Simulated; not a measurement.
# BPO4: densities and their differences, part 3 of 3

Aim: see in BPO4 how the density differs from that of free atoms, which states sit where, where an added electron goes, how the functional moves the density, how expansion changes the bonding charge and how the density follows a moved atom. The geometry is as listed and is not relaxed.

DFT r2SCAN, scalar-relativistic, plane waves, PAW. The steps go on from the part before.

## (7) The cell at 106 % of its volume

Fractional coordinates and the k mesh are kept.

Input file input.yaml:

```yaml
crystal:
  lattice:
    - [4.4169627467, 0.0, 0.0]
    - [0.0, 4.4169627467, 0.0]
    - [-2.2084813734, -2.2084813734, 3.3851145704]
  atoms:
    - { symbol: B, position: [0.25, 0.75, 0.5] }
    - { symbol: P, position: [0.0, 0.0, 0.0] }
    - { symbol: O, position: [0.269, 0.391, 0.262] }
    - { symbol: O, position: [0.129, 0.731, 0.738] }
    - { symbol: O, position: [0.993, 0.871, 0.262] }
    - { symbol: O, position: [0.609, 0.007, 0.738] }
basis:
  ecutwfc: 500
  fft_grid_basis: typed
kpoints:
  mp_grid: { grid: [8, 8, 8] }
hamiltonian:
  xc: r2scan
  pseudopotentials: { kind: paw }
scf:
  occupations: { method: gaussian, width: 0.05 }
output:
  forces: true
  stress: true
  eigenvalues: true
  bader: true
  write_density: true
  volumetric_format: npy
  elf: true
```

On the command line:

```bash
$ dft run input.yaml --threads 2 --pin off --max-ram 4096MiB --backend cpu --events-out ev --progress --plain --runs-dir out
```

The log of the run:

```text
Warning: RAYON_NUM_THREADS=2 ignored (pool sized by the plan → 2); use --threads N
Engine: dft, aarch64-unknown-linux-gnu
Pseudopotentials: kind: paw
Pseudopotential: B, paw, valence charge 3, recommended cutoff 500 eV (meta_gga), B.paw
Pseudopotential: P, paw, valence charge 5, recommended cutoff 500 eV (meta_gga), P.paw
Pseudopotential: O, paw, valence charge 6, recommended cutoff 500 eV (meta_gga), O.paw
Functional definition: r2SCAN
  parameter k0 = 0.174
  parameter k1 = 0.065
  parameter a1 = 4.9479
  exchange = r2scan_x(k0 = k0, k1 = k1, a1 = a1)
  correlation = r2scan_c
Crystal: 6 atoms, lattice volume = 66.042 Å³
Basis set: ecut = 500 eV, 1681 PW (Γ), exchange–correlation on 144×144×144 points (64 copies of the dense FFT grid, shifted against one another)
Bands: 22, of which v1, the nominal top of the filled ones, is band 16 counted from 1 (15 counted from 0)
Symmetry: 4 space group operations
Space group: I-4 (ITA 82), of the structure as read, at distance tolerance 4.0e-5 Å
k-points: 78 of 512 (time reversal used)
Non-local potential: B, projectors of the file, l = 0: 2, l = 1: 2, l = 2: 1
Non-local potential: P, projectors of the file, l = 0: 2, l = 1: 2, l = 2: 2
Non-local potential: O, projectors of the file, l = 0: 2, l = 1: 2, l = 2: 1
PAW form: soft (Blöchl's): semilocal exchange-correlation on the pseudo side does not see the compensation charge
PAW frozen core: B, regenerated for the run's functional (the file was generated under x = pbe(κ = 0.804, μ = 0.2195149727645171), c = pbe(β = 0.06672455060314922))
PAW frozen core: P, regenerated for the run's functional (the file was generated under x = pbe(κ = 0.804, μ = 0.2195149727645171), c = pbe(β = 0.06672455060314922))
PAW frozen core: O, regenerated for the run's functional (the file was generated under x = pbe(κ = 0.804, μ = 0.2195149727645171), c = pbe(β = 0.06672455060314922))
PAW one-centre angular grid: B, 302 points (default); XC on 160 Gauss nodes
PAW one-centre angular grid: P, 302 points (default); XC on 160 Gauss nodes
PAW one-centre angular grid: O, 302 points (default); XC on 160 Gauss nodes
Initial density: superposition of atomic densities (neutral atoms: chi_scale 0, normalization atom), corrected by the library's trained network
Initial wavefunctions: pseudopotential atomic-orbital guess
Functional: x = r2scan, c = r2scan; τ floored in thin density (d = 2e-4 eV/Å³)
SCF iter   1: F=—  HF=-3194.168605 eV  |F-HF|=—  |Δ(HF+E_count)|=         —  Δρ=9.68e-3  dr2=6.13e-2  dr2_τ=6.09e-1  ethr=1.77e-3  ⟨swp⟩=6.6  Hψ=10395  notcnv=0
preconditioner: auto → none  [insulator: Δε(μ)=7.630 eV  Ē_g=18.752 eV  σ=0.050 eV  W_gap=1.00  n_scr=14 (ndim 8)  ℏωp=25.8 eV  f_vac=0.144  D(μ)=0.00/eV (n_scr^D=0)  ε∞_Penn≈2.9]
SCF iter   2: F=—  HF=-3194.349537 eV  |F-HF|=—  |Δ(HF+E_count)|=   1.81e-1  Δρ=5.69e-3  dr2=8.49e-3  dr2_τ=2.15e-3  ethr=1.92e-4  ⟨swp⟩=3.0  Hψ=4247  notcnv=0  defer=133
SCF iter   3: F=—  HF=-3194.349459 eV  |F-HF|=—  |Δ(HF+E_count)|=   7.84e-5  Δρ=2.24e-3  dr2=1.60e-3  dr2_τ=1.91e-4  ethr=2.65e-5  ⟨swp⟩=2.1  Hψ=2655  notcnv=0  defer=133
SCF iter   4: F=—  HF=-3194.349566 eV  |F-HF|=—  |Δ(HF+E_count)|=   1.07e-4  Δρ=3.72e-4  dr2=4.21e-5  dr2_τ=8.30e-6  ethr=4.99e-6  ⟨swp⟩=3.0  Hψ=3218  notcnv=0  defer=133
SCF iter   5: F=—  HF=-3194.349560 eV  |F-HF|=—  |Δ(HF+E_count)|=   5.87e-6  Δρ=1.03e-4  dr2=2.13e-6  dr2_τ=3.03e-7  ethr=1.32e-7  ⟨swp⟩=2.6  Hψ=3004  notcnv=0  defer=133
SCF iter   6: F=-3194.349562 eV  HF=-3194.349562 eV  |F-HF|=2.42e-8  |Δ(HF+E_count)|=   2.04e-6  Δρ=1.22e-5  dr2=3.53e-8  dr2_τ=4.61e-9  ethr=3.13e-10  ⟨swp⟩=10.3  Hψ=10569  notcnv=0
SCF 1 converged in 6 iterations: F = -3194.349562 eV  dr2 = 3.53e-8
SCF converged after 6 iterations
Free energy (F): -3194.349562 eV
Harris-Foulkes:  -3194.349562 eV  (|F-HF|=2.42e-8)
Internal energy: -3194.349562 eV  (E = F + TS)
E sigma→0 (E₀):  -3194.349562 eV
Fermi energy:    5.806132 eV
--- Per-component energies (eV) ---
  E_band       = -177.306800
  E_kinetic    = 837.262560
  E_local      = -2018.457681  (includes V_loc(G=0)·N_el)
  E_nonlocal   = 229.304612
  E_hartree    = 717.132368
  E_xc         = -383.561742
  E_vxc        = -531.655904  (∫ρ·V_xc dr)
  E_paw        = -1298.144639  (= ΣΔE_a)
  E_vpaw       = -161.876366  (= ΣTr[D̂ρ^β])
  E_aug_tail   = 0.004172  (compensation charges beyond the density's cutoff)
  E_vtau       = 33.851455  (kinetic-family band-sum trace: ∫τ·v_τ [+ j·A + Jᵃ·Aᵃ] dr)
  E_ewald      = -1277.652162
  E_core_change = -0.237048  (= ΣΔE_core)
  E_smearing   = -0.000000  (= −TS)
  E_closure    = -0.000000  (closes the sum)
  Σ components = -3194.349562   (vs F -3194.349562, Δ=0.00e0)
--- Forces (eV/Å), atoms counted from 1 ---
  atom   1  B      0.00000000     0.00000000     0.00000000
  atom   2  P     -0.00000000    -0.00000000     0.00000000
  atom   3  O     -0.59856634    -1.25206374    -1.25397357
  atom   4  O     -1.25206374     0.59856634     1.25397357
  atom   5  O      0.59856634     1.25206374    -1.25397357
  atom   6  O      1.25206374    -0.59856634     1.25397357
  max |Σ_I F_I| component: 2.22e-16 eV/Å
--- Stress (GPa, compression-positive) ---
       -9.928732      -0.000004       0.000000
        0.000004      -9.928732       0.000000
        0.000000       0.000000     -10.406155
  P = ⅓ Tr σ = -10.0879 GPa (-100.879 kbar)
--- Band table (eV; the first three rows and the last of 78) ---
  k-point 0: bands = ["-19.8277", "-16.6835", "-16.6835", "-16.4951", "-9.0233", "-5.0128", "-5.0128", "-4.3291", "-1.2333", "-0.1831", "0.2842", "0.8306", "0.8306", "0.9817", "1.7806", "1.7806", "9.6170", "11.0580", "12.9850", "12.9850", "14.0978", "17.0156"]
  k-point 1: bands = ["-19.7384", "-16.6967", "-16.6967", "-16.6809", "-8.7768", "-4.8997", "-4.8997", "-4.4598", "-1.1343", "-0.2876", "0.2608", "0.7051", "0.7051", "0.7755", "1.7910", "1.7910", "9.9763", "11.2747", "12.8090", "12.8090", "14.0813", "17.0439"]
  k-point 2: bands = ["-19.4783", "-17.1558", "-16.7281", "-16.7281", "-8.1258", "-4.8402", "-4.6020", "-4.6020", "-0.8626", "-0.5243", "-0.0122", "0.3442", "0.3442", "0.4885", "1.8554", "1.8554", "10.8447", "11.7867", "12.4480", "12.4480", "14.1678", "16.7911"]
  k-point 77: bands = ["-18.7681", "-18.1396", "-16.7490", "-16.7017", "-7.0598", "-6.4407", "-4.1746", "-3.8623", "-1.3928", "-1.1412", "0.0249", "0.0799", "1.0720", "1.3654", "1.6539", "1.7360", "11.5251", "11.8872", "12.4483", "12.8899", "15.0320", "16.0148"]
--- Bader charges: 6 sites ---
  site symbol  charge [e]  shift [e]
     0      B      2.4702     0.0003
     1      P      3.8443     0.0059
     2      O     -1.5786     0.0016
     3      O     -1.5786     0.0016
     4      O     -1.5786     0.0016
     5      O     -1.5786     0.0016
  estimated error of the sums over rays = 5.7e-4 e
```

Run time: 68 s. Hardware: 2 threads of Arm Neoverse N1, shared host; peak memory 0.54 GiB.

Deformation density at this volume.

Deformation density in a lattice plane of the grid's cell (edges 4.42 and 4.61 Å, at 0.000 of the third edge), which holds P and O.

Values in 10⁻³ e/Å³, 12 rows by 12 columns:
```
-168.70 -116.94  -15.24  -10.12  -26.95  -36.25  -25.88   22.99   97.78  244.63  194.70  -62.56
-222.66  -67.26  -17.03  -29.10  -52.19  -44.98   52.06  167.60   57.46  406.49  199.58 -209.23
-103.27  -46.02  -41.35  -71.53  -93.93   16.83  190.31    3.43 -239.87  235.35   -0.72 -148.93
 -51.24  -48.07  -74.40 -120.67  -94.85   74.28  -42.14  367.92  288.09   70.56  -39.95  -66.35
 -31.49  -38.39  -56  -92.77  -77.70   -2.60   79.35  138.06   66.77   -1.19  -26.69  -30.09
  10.17   40.19   39.79  -29.74  -61.77  -34.03   10.17   17.81    4.17   -9.58  -12.64   -7.92
 138.06  177   68.05  -12.48  -46.17  -31.49  -11.60   -5.35   -6.49   -6.13    3.97   48.86
 288.09  178.22   75.20  -29.36  -51.24  -33.08  -16.49   -8.14   -5.92    1.55   30.03  125.00
 235.35  256.59    8.13 -103.27  -77.64  -37.48  -16.08   -9.44   -7.99   -1.17   28.66  110.90
 199.58   28.78 -222.66 -188.35  -84.47  -33.69  -15.46  -11.65  -16.33  -23.76  -25.76   56.52
 -62.56 -168.70 -289.55 -148.19  -50.23  -21.62  -18.33  -18.55  -31.89  -67.69 -137.70 -163.57
 -45.99 -133.06 -131.23  -41.41  -23.33  -20.97  -26.96  -20.97  -23.33  -41.41 -131.23 -133.06
```
Columns run along the first of these edges and rows up along the second, over one cell in 12 and 12 even steps from the bottom left corner. Atoms in the plane (fractional): P at (0.00, 0.00), O at (0.61, 0.74).

**Describe the bonding charge.**

B–O (1.46 Å): Δρ is +0.39 e/Å³ at the midpoint, with a peak of 0.43 e/Å³ 0.6 Å from O: a build-up of bond charge, the mark of a shared pair.
O–P (1.57 Å): Δρ is +0.4 e/Å³ at the midpoint, with a peak of 0.46 e/Å³ 0.7 Å from O: a build-up of bond charge, the mark of a shared pair.
In all about 0.29 e an atom is rearranged against the free atoms.
Bader charges: B +2.47, P +3.84 and O −1.58 e.

## (8) Moving O3 by 0.05 Å

The shift is (0.000, 0.050, 0.000) Å; all periodic copies of the atom move with it.

Input file input.yaml:

```yaml
crystal:
  lattice:
    - [4.332, 0.0, 0.0]
    - [0.0, 4.332, 0.0]
    - [-2.166, -2.166, 3.32]
  atoms:
    - { symbol: B, position: [0.25, 0.75, 0.5] }
    - { symbol: P, position: [0.0, 0.0, 0.0] }
    - { symbol: O, position: [0.269, 0.4025420129, 0.262] }
    - { symbol: O, position: [0.129, 0.731, 0.738] }
    - { symbol: O, position: [0.993, 0.871, 0.262] }
    - { symbol: O, position: [0.609, 0.007, 0.738] }
basis:
  ecutwfc: 500
  fft_grid_basis: typed
kpoints:
  mp_grid: { grid: [8, 8, 8] }
hamiltonian:
  xc: r2scan
  pseudopotentials: { kind: paw }
scf:
  occupations: { method: gaussian, width: 0.05 }
output:
  forces: true
  stress: true
  eigenvalues: true
  bader: true
  write_density: true
  volumetric_format: npy
```

On the command line:

```bash
$ dft run input.yaml --threads 2 --pin off --max-ram 4096MiB --backend cpu --events-out ev --progress --plain --runs-dir out
```

The log of the run (excerpt; [...] marks lines left out):

```text
Warning: RAYON_NUM_THREADS=2 ignored (pool sized by the plan → 2); use --threads N
[...]
Pseudopotentials: kind: paw
Pseudopotential: B, paw, valence charge 3, recommended cutoff 500 eV (meta_gga), B.paw
Pseudopotential: P, paw, valence charge 5, recommended cutoff 500 eV (meta_gga), P.paw
Pseudopotential: O, paw, valence charge 6, recommended cutoff 500 eV (meta_gga), O.paw
Functional definition: r2SCAN
[...]
Crystal: 6 atoms, lattice volume = 62.304 Å³
[...]
--- Bader charges: 6 sites ---
  site symbol  charge [e]  shift [e]
     0      B      2.4849     0.0004
     1      P      3.8906     0.0068
     2      O     -1.5928     0.0018
     3      O     -1.5940     0.0018
     4      O     -1.5934     0.0018
     5      O     -1.5952     0.0018
  estimated error of the sums over rays = 5.9e-4 e
```

Wall time 2.1 min (2 threads of Arm Neoverse N1, shared host); peak memory 0.69 GiB.

Change of the density less the rigid motion of the neutral atom's own density.

About 0.07 e is rearranged in the cell. 

The force on it changes by 1.87 eV/Å along the move, against it: a stiffness of about 37 eV/Å² for this sublattice shift.

## (9) Summary of results

The summary covers parts 1 to 3.

```
                         quantity                                                      value
                  gap on the mesh                                                    8.20 eV
                         pressure                                                    1.9 GPa
                    Bader charges                                B +2.48, P +3.91, O -1.60 e
      the top of the valence band                                           O 2p (over 95 %)
the bottom of the conduction band                   P 3s (35 %), O 2s (25 %) and B 2s (20 %)
                      with PBEsol                    gap 7.38 eV, 4.4 GPa, 43 s against 71 s
                  at 106 % volume  -10.1 GPa, gap 7.62 eV, Bader B +2.47, P +3.84, O -1.58 e
stiffness against the shift of O3                                                 37.5 eV/Å²
```

What this shows: In space (atomic cells sized by Bader volumes, not orbital character) the change of density that the added electron brings, screening included, divides as O about 95 %, P little and B little; this need not match the band edge's orbital character. B–O goes from 1.44 to 1.46 Å with the volume, and the deformation density at its midpoint from +0.43 to +0.39 e/Å³. Spin polarisation is off in the runs that give these values; a magnetic solution could lie lower.

The gaps are Kohn-Sham values of a semilocal functional, not quasiparticle or optical gaps. Such gaps usually fall short of the measured ones. In a charged cell the pressure and stress hold a term of the neutralising background, so they aren't those of the solid.
